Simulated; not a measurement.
# CHGeO (quartet): inputs that go wrong

2 inputs are run for CHGeO (quartet) as typed; the log has to tell whether the result can be used and what must change.

Program: an electronic-structure code, Gaussian basis. Level of theory: the settings change from run to run. These are calculated values, not measurements.

20 further runs of the same task are left out: 10 that didn't finish, 10 set aside as unsound or not needed.

## (1) The system

The geometry is a PBE0/def2-TZVP stationary point (not a proven minimum) of the parent state, kept for this charge and spin. No spin-orbit coupling is included. 

4 atoms, charge 0, spin multiplicity 4.

Atoms are counted from 1 here; the program's logs count them from 0.

Bond lengths: Ge1–C2 1.774 Å, C2–O3 1.290 Å, O3–H4 0.971 Å. Angles: Ge1–C2–O3 175.6°, C2–O3–H4 111.6°.

## (2) Try 1

in.yaml

```yaml
crystal:
  periodic: [false, false, false]
  atoms:
    - {symbol: Ge, position_ang: [-0.000004, -0.160430, 2.081234]}
    - {symbol: C, position_ang: [0.000037, -0.167331, 0.306926]}
    - {symbol: O, position_ang: [-0.000016, -0.271400, -0.979246]}
    - {symbol: H, position_ang: [-0.000016, 0.599161, -1.408914]}
basis:
  gaussian: {orbitals: cc-pVDZ}
magnetization: {spin_polarized: false, initial_magnetization: 3}
correlation: {method: sc_nevpt2, electrons: outside_noble_gas, active_space: {window: {electrons: 5, orbitals: 5}, states: [{multiplicity: 4, weights: [1, 1]}], root: 2}}
```

Started as:

```
dft run in.yaml --threads 1 --pin off --events-out ev --progress --plain --max-ram 2393MiB
```

What it wrote:

```text
Error: the active space averages no state 2, counted from zero
```

Wall time 0.03 s (1 thread of Arm Neoverse V2, shared host).

What is wrong: The run was refused. The root asked for lies beyond the states averaged. Fix: average more states or name a lower root.

## (3) Try 2

in.yaml

```yaml
crystal:
  periodic: [false, false, false]
  atoms:
    - {symbol: Ge, position_ang: [-0.000004, -0.160430, 2.081234]}
    - {symbol: C, position_ang: [0.000037, -0.167331, 0.306926]}
    - {symbol: O, position_ang: [-0.000016, -0.271400, -0.979246]}
    - {symbol: H, position_ang: [-0.000016, 0.599161, -1.408914]}
basis:
  gaussian: {orbitals: STO-3G, point_charges: [{charge: -0.50, position_ang: [2.953, -0.821, -0.953]}]}
magnetization: {spin_polarized: false, initial_magnetization: 3}
correlation: {method: mp2, frozen_orbitals: {Ge: 20}}
```

Launched as before.

What it wrote:

```text
Functional definition: HF
  name "HF"
  cite "Fock, Z. Phys. 61, 126 (1930) doi:10.1007/BF01340294"
  parent pbe
  exchange = exact_x
  correlation = 0
Error: "frozen_orbitals" has no count for C
```

Run time: 0.03 s. Hardware: 1 thread of Arm Neoverse V2, shared host.

What is wrong: The run was refused. The frozen-orbital counts are incomplete or too large. Fix: leave frozen_orbitals out, or give each element a count that its core has.

## (4) How the runs ended

```
try                level    ended                                                  cause    time
  1  NEVPT2(5,5)/cc-pVDZ  refused     the root asked for lies beyond the states averaged  0.03 s
  2   MP2 on ROHF/STO-3G  refused  the frozen-orbital counts are incomplete or too large  0.03 s
```

2 refused.
